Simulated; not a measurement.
# Al2O3: a frozen normal mode, part 2 of 2

The task, for Al2O3: trace the energy along mode 14.

DFT LDA, scalar-relativistic, plane waves, PAW. Earlier steps stand in the parts before.

## Step 7: Point x = 0.030 Å

Input file input.yaml:

```yaml
crystal:
  lattice:
    - [1.4941055293, 0.8626222295, 5.7179742698]
    - [-1.4941055293, 0.8626222295, 5.7179742698]
    - [0.0, -1.7252444591, 5.7179742698]
  atoms:
    - { symbol: Al, position: [0.8070495131, 0.8070495131, 0.8069648436] }
    - { symbol: Al, position: [0.3033911729, 0.3033911729, 0.3131929724] }
    - { symbol: O, position: [0.9776578601, 0.9776578601, 0.96026902] }
    - { symbol: O, position: [0.4176857904, 0.4176857904, 0.4183020564] }
    - { symbol: O, position: [0.19343809, 0.19343809, 0.1938231949] }
basis:
  ecutwfc: 420
kpoints:
  mp_grid: { grid: [12, 12, 12] }
hamiltonian:
  xc: lda
scf:
  occupations: { method: gaussian, width: 0.05 }
output:
  forces: true
  stress: true
  eigenvalues: true
```

On the command line:

```
$ dft run input.yaml --threads 2 --pin off --max-ram 5120MiB --backend cpu --events-out ev --progress --plain --runs-dir out
```

The program printed, shortened:

```text
Warning: RAYON_NUM_THREADS=2 ignored (pool sized by the plan → 2); use --threads N
[...]
Pseudopotentials: kind: paw
Pseudopotential: Al, paw, valence charge 3, recommended cutoff 420 eV (normal), Al.paw
Pseudopotential: O, paw, valence charge 6, recommended cutoff 420 eV (normal), O.paw
Functional definition: SPW92
[...]
Crystal: 5 atoms, lattice volume = 44.218 Å³
Basis set: ecut = 420 eV, 817 PW (Γ), FFT grids on a1−a3, a2−a3, a3
Bands: 17, of which v1, the nominal top of the filled ones, is band 12 counted from 1 (11 counted from 0)
Symmetry: 2 space group operations
Space group: Cm (ITA 8), of the structure as read, at distance tolerance 3.5e-5 Å
k-points: 476 of 1728 (time reversal used)
[...]
SCF iter   1: F=—  HF=-2699.346110 eV  |F-HF|=—  |Δ(HF+E_count)|=         —  Δρ=1.53e-2  dr2=9.22e-2  ethr=1.77e-3  ⟨swp⟩=5.8  Hψ=46570  notcnv=0
[...]
SCF iter   6: F=-2699.317919 eV  HF=-2699.317919 eV  |F-HF|=5.03e-9  |Δ(HF+E_count)|=   8.25e-9  Δρ=5.36e-6  dr2=7.05e-9  ethr=2.47e-10  ⟨swp⟩=2.1  Hψ=27667  notcnv=0
[...]
SCF converged after 6 iterations
Free energy (F): -2699.317919 eV
[...]
E sigma→0 (E₀):  -2699.317919 eV
Fermi energy:    9.917295 eV
[...]
--- Forces (eV/Å), atoms counted from 1 ---
  atom   1  Al     0.00000000    -0.01074806    -0.00067381
  atom   2  Al     0.00000000     1.37617388     0.00311520
  atom   3  O     -0.00000000    -1.44524971    -0.00246452
  atom   4  O      0.00000000     0.04839732    -0.00014176
  atom   5  O      0.00000000     0.03141593     0.00011990
[...]
--- Stress (GPa, compression-positive) ---
       -3.790357      -0.000000      -0.000000
       -0.000000       4.643650       0.001104
       -0.000000       0.001104      -0.013011
  P = ⅓ Tr σ = 0.2801 GPa (2.801 kbar)
--- Band table (eV; the first three rows and the last of 476) ---
  k-point 0: bands = ["-11.9864", "-10.1482", "-8.9884", "2.6037", "3.1848", "3.7074", "3.9055", "5.7313", "5.7342", "6.6527", "6.6753", "7.7401", "12.0945", "15.3514", "15.5585", "20.0676"]
[...]
```

Wall time 25 s (2 threads of Intel Xeon at 2.50GHz (Skylake/Cascade Lake), shared host); peak memory 0.63 GiB.

## Step 8: Point x = 0.120 Å

Input file input.yaml:

```yaml
crystal:
  lattice:
    - [1.4941055293, 0.8626222295, 5.7179742698]
    - [-1.4941055293, 0.8626222295, 5.7179742698]
    - [0.0, -1.7252444591, 5.7179742698]
  atoms:
    - { symbol: Al, position: [0.8071341825, 0.8071341825, 0.8067955046] }
    - { symbol: Al, position: [0.2935893733, 0.2935893733, 0.3327965716] }
    - { symbol: O, position: [0.9950467002, 0.9950467002, 0.9254913399] }
    - { symbol: O, position: [0.4170695245, 0.4170695245, 0.4195345883] }
    - { symbol: O, position: [0.193052985, 0.193052985, 0.1945934049] }
basis:
  ecutwfc: 420
kpoints:
  mp_grid: { grid: [12, 12, 12] }
hamiltonian:
  xc: lda
scf:
  occupations: { method: gaussian, width: 0.05 }
output:
  forces: true
  stress: true
  eigenvalues: true
```

On the command line:

```
$ dft run input.yaml --threads 2 --pin off --max-ram 5120MiB --backend cpu --events-out ev --progress --plain --runs-dir out
```

The program printed, shortened:

```text
Warning: RAYON_NUM_THREADS=2 ignored (pool sized by the plan → 2); use --threads N
[...]
[... 4 set-up lines as earlier in the session ...]
[...]
Crystal: 5 atoms, lattice volume = 44.218 Å³
Basis set: ecut = 420 eV, 817 PW (Γ), FFT grids on a1−a3, a2−a3, a3
Bands: 17, of which v1, the nominal top of the filled ones, is band 12 counted from 1 (11 counted from 0)
[... 2 set-up lines as earlier in the session ...]
k-points: 476 of 1728 (time reversal used)
[...]
SCF iter   1: F=—  HF=-2698.741031 eV  |F-HF|=—  |Δ(HF+E_count)|=         —  Δρ=1.54e-2  dr2=9.21e-2  ethr=1.77e-3  ⟨swp⟩=5.8  Hψ=46790  notcnv=0
[...]
SCF iter   6: F=-2698.712918 eV  HF=-2698.712918 eV  |F-HF|=3.12e-9  |Δ(HF+E_count)|=   3.71e-9  Δρ=3.90e-6  dr2=4.14e-9  ethr=1.75e-10  ⟨swp⟩=2.1  Hψ=27334  notcnv=0
[...]
SCF converged after 6 iterations
Free energy (F): -2698.712918 eV
[...]
E sigma→0 (E₀):  -2698.712918 eV
Fermi energy:    9.874490 eV
[...]
--- Forces (eV/Å), atoms counted from 1 ---
  atom   1  Al    -0.00000000    -0.04280248    -0.00782499
  atom   2  Al     0.00000000     7.59798527     0.06155743
  atom   3  O     -0.00000000    -7.92316980    -0.05410780
  atom   4  O      0.00000000     0.21499232     0.00060551
  atom   5  O      0.00000000     0.15296347    -0.00026937
[...]
--- Stress (GPa, compression-positive) ---
      -12.379220       0.000000       0.000000
        0.000000      28.728950       0.207368
        0.000000       0.207368       0.004025
  P = ⅓ Tr σ = 5.4513 GPa (54.513 kbar)
--- Band table (eV; the first three rows and the last of 476) ---
  k-point 0: bands = ["-12.0072", "-10.1704", "-9.0008", "2.5698", "3.1460", "3.5036", "4.1542", "5.7142", "5.7252", "6.6045", "6.6912", "7.7180", "12.0309", "15.3126", "15.4869", "20.0217"]
[...]
```

It took 25 s on 2 threads of Intel Xeon at 2.50GHz (Skylake/Cascade Lake), shared host; peak memory 0.63 GiB.

## Step 9: At x = -0.090 Å

Input file input.yaml:

```yaml
crystal:
  lattice:
    - [1.4941055293, 0.8626222295, 5.7179742698]
    - [-1.4941055293, 0.8626222295, 5.7179742698]
    - [0.0, -1.7252444591, 5.7179742698]
  atoms:
    - { symbol: Al, position: [0.8069366204, 0.8069366204, 0.8071906289] }
    - { symbol: Al, position: [0.316460239, 0.316460239, 0.2870548403] }
    - { symbol: O, position: [0.95447274, 0.95447274, 1.0066392603] }
    - { symbol: O, position: [0.4185074784, 0.4185074784, 0.4166586805] }
    - { symbol: O, position: [0.1939515633, 0.1939515633, 0.1927962484] }
basis:
  ecutwfc: 420
kpoints:
  mp_grid: { grid: [12, 12, 12] }
hamiltonian:
  xc: lda
scf:
  occupations: { method: gaussian, width: 0.05 }
output:
  forces: true
  stress: true
  eigenvalues: true
```

On the command line:

```
$ dft run input.yaml --threads 2 --pin off --max-ram 5120MiB --backend cpu --events-out ev --progress --plain --runs-dir out
```

The program printed, shortened:

```text
Warning: RAYON_NUM_THREADS=2 ignored (pool sized by the plan → 2); use --threads N
[...]
[... 4 set-up lines as earlier in the session ...]
[...]
Crystal: 5 atoms, lattice volume = 44.218 Å³
Basis set: ecut = 420 eV, 817 PW (Γ), FFT grids on a1−a3, a2−a3, a3
Bands: 17, of which v1, the nominal top of the filled ones, is band 12 counted from 1 (11 counted from 0)
[... 2 set-up lines as earlier in the session ...]
k-points: 476 of 1728 (time reversal used)
[...]
SCF iter   1: F=—  HF=-2699.150879 eV  |F-HF|=—  |Δ(HF+E_count)|=         —  Δρ=1.53e-2  dr2=9.25e-2  ethr=1.77e-3  ⟨swp⟩=5.8  Hψ=46570  notcnv=0
[...]
SCF iter   6: F=-2699.122570 eV  HF=-2699.122570 eV  |F-HF|=4.47e-9  |Δ(HF+E_count)|=   5.54e-9  Δρ=4.75e-6  dr2=5.93e-9  ethr=2.04e-10  ⟨swp⟩=2.1  Hψ=27679  notcnv=0
[...]
SCF converged after 6 iterations
Free energy (F): -2699.122570 eV
[...]
E sigma→0 (E₀):  -2699.122570 eV
Fermi energy:    9.894956 eV
[...]
--- Forces (eV/Å), atoms counted from 1 ---
  atom   1  Al     0.00000000     0.03239998    -0.00406906
  atom   2  Al    -0.00000000    -2.85057096     0.02114328
  atom   3  O      0.00000000     3.00641753    -0.01782568
  atom   4  O     -0.00000000    -0.12191069     0.00070278
  atom   5  O     -0.00000000    -0.06632496     0.00000100
[...]
--- Stress (GPa, compression-positive) ---
       14.313072       0.000000      -0.000000
        0.000000      -8.022407       0.114833
       -0.000000       0.114833       0.002726
  P = ⅓ Tr σ = 2.0978 GPa (20.978 kbar)
--- Band table (eV; the first three rows and the last of 476) ---
  k-point 0: bands = ["-11.9974", "-10.1586", "-8.9932", "2.5959", "3.1706", "3.4938", "4.1375", "5.7235", "5.7319", "6.6229", "6.6923", "7.7343", "12.0556", "15.3341", "15.5166", "20.0869"]
[...]
```

Run time: 26 s. Hardware: 2 threads of Intel Xeon at 2.50GHz (Skylake/Cascade Lake), shared host; peak memory 0.63 GiB.

## Step 10: x = 0.060 Å

Input file input.yaml:

```yaml
crystal:
  lattice:
    - [1.4941055293, 0.8626222295, 5.7179742698]
    - [-1.4941055293, 0.8626222295, 5.7179742698]
    - [0.0, -1.7252444591, 5.7179742698]
  atoms:
    - { symbol: Al, position: [0.8070777362, 0.8070777362, 0.8069083973] }
    - { symbol: Al, position: [0.3001239064, 0.3001239064, 0.3197275055] }
    - { symbol: O, position: [0.9834541402, 0.9834541402, 0.94867646] }
    - { symbol: O, position: [0.4174803684, 0.4174803684, 0.4187129003] }
    - { symbol: O, position: [0.1933097217, 0.1933097217, 0.1940799316] }
basis:
  ecutwfc: 420
kpoints:
  mp_grid: { grid: [12, 12, 12] }
hamiltonian:
  xc: lda
scf:
  occupations: { method: gaussian, width: 0.05 }
output:
  forces: true
  stress: true
  eigenvalues: true
```

On the command line:

```
$ dft run input.yaml --threads 2 --pin off --max-ram 5120MiB --backend cpu --events-out ev --progress --plain --runs-dir out
```

The program printed, shortened:

```text
[...]
SCF converged after 6 iterations
Free energy (F): -2699.212117 eV
[...]
E sigma→0 (E₀):  -2699.212117 eV
Fermi energy:    9.908704 eV
[...]
--- Forces (eV/Å), atoms counted from 1 ---
  atom   1  Al    -0.00000000    -0.02145980    -0.00209382
  atom   2  Al     0.00000000     3.04752419     0.01314057
  atom   3  O     -0.00000000    -3.19404852    -0.01120797
  atom   4  O      0.00000000     0.10050051    -0.00000296
  atom   5  O      0.00000000     0.06746454     0.00012061
[...]
--- Stress (GPa, compression-positive) ---
       -7.096524      -0.000000      -0.000000
       -0.000000      10.737940       0.030500
       -0.000000       0.030500      -0.010126
  P = ⅓ Tr σ = 1.2104 GPa (12.104 kbar)
--- Band table (eV; the first three rows and the last of 476) ---
  k-point 0: bands = ["-11.9909", "-10.1528", "-8.9907", "2.5979", "3.1776", "3.6215", "3.9990", "5.7275", "5.7331", "6.6385", "6.6833", "7.7362", "12.0812", "15.3440", "15.5431", "20.0487"]
[...]
```

Run time: 26 s. Hardware: 2 threads of Intel Xeon at 2.50GHz (Skylake/Cascade Lake), shared host; peak memory 0.63 GiB.

## Step 11: At x = -0.030 Å

Input file input.yaml:

```yaml
crystal:
  lattice:
    - [1.4941055293, 0.8626222295, 5.7179742698]
    - [-1.4941055293, 0.8626222295, 5.7179742698]
    - [0.0, -1.7252444591, 5.7179742698]
  atoms:
    - { symbol: Al, position: [0.8069930667, 0.8069930667, 0.8070777362] }
    - { symbol: Al, position: [0.3099257059, 0.3099257059, 0.3001239064] }
    - { symbol: O, position: [0.9660653001, 0.9660653001, 0.9834541402] }
    - { symbol: O, position: [0.4180966344, 0.4180966344, 0.4174803684] }
    - { symbol: O, position: [0.1936948266, 0.1936948266, 0.1933097217] }
basis:
  ecutwfc: 420
kpoints:
  mp_grid: { grid: [12, 12, 12] }
hamiltonian:
  xc: lda
scf:
  occupations: { method: gaussian, width: 0.05 }
output:
  forces: true
  stress: true
  eigenvalues: true
```

On the command line:

```
$ dft run input.yaml --threads 2 --pin off --max-ram 5120MiB --backend cpu --events-out ev --progress --plain --runs-dir out
```

The program printed, shortened:

```text
[...]
SCF converged after 6 iterations
Free energy (F): -2699.321740 eV
[...]
E sigma→0 (E₀):  -2699.321740 eV
Fermi energy:    9.917316 eV
[...]
--- Forces (eV/Å), atoms counted from 1 ---
  atom   1  Al     0.00000000     0.01077756    -0.00065775
  atom   2  Al    -0.00000000    -1.13698886     0.00272911
  atom   3  O      0.00000000     1.19752734    -0.00211318
  atom   4  O      0.00000000    -0.04456695    -0.00012367
  atom   5  O     -0.00000000    -0.02674693     0.00011845
[...]
--- Stress (GPa, compression-positive) ---
        4.271893      -0.000000      -0.000000
       -0.000000      -3.505532       0.021351
       -0.000000       0.021351      -0.012716
  P = ⅓ Tr σ = 0.2512 GPa (2.512 kbar)
--- Band table (eV; the first three rows and the last of 476) ---
  k-point 0: bands = ["-11.9863", "-10.1481", "-8.9883", "2.6040", "3.1850", "3.7013", "3.9115", "5.7314", "5.7342", "6.6526", "6.6756", "7.7402", "12.0944", "15.3515", "15.5584", "20.0738"]
[...]
```

It took 27 s on 2 threads of Intel Xeon at 2.50GHz (Skylake/Cascade Lake), shared host; peak memory 0.63 GiB.

## Step 12: Results of the scan

The scan, with free energies counted from the undisturbed cell:

```tsv
x (Å)	ΔE (meV/cell)	force along the mode (eV/Å)	pressure (GPa)	gap on the mesh (eV)
-0.120	382.1	5.641	3.5	4.29
-0.090	227.6	4.619	2.1	4.32
-0.060	107.3	3.364	1.0	4.34
-0.030	28.5	1.841	0.3	4.35
0.000	0.0	0.000	0.0	4.36
0.030	32.3	-2.223	0.3	4.35
0.060	138.1	-4.917	1.2	4.34
0.090	333.2	-8.197	2.9	4.33
0.120	637.3	-12.217	5.5	4.31
```

## Step 13: Summary of results

This closing draws on all 2 parts.

```
                                          quantity     value
                   harmonic wavenumber of the mode  863 cm⁻¹
the same from the force at an amplitude of 0.030 Å  865 cm⁻¹
```

What this shows: No sampled point lies below the undisturbed cell. The gap on the mesh stays between 4.29 and 4.36 eV.
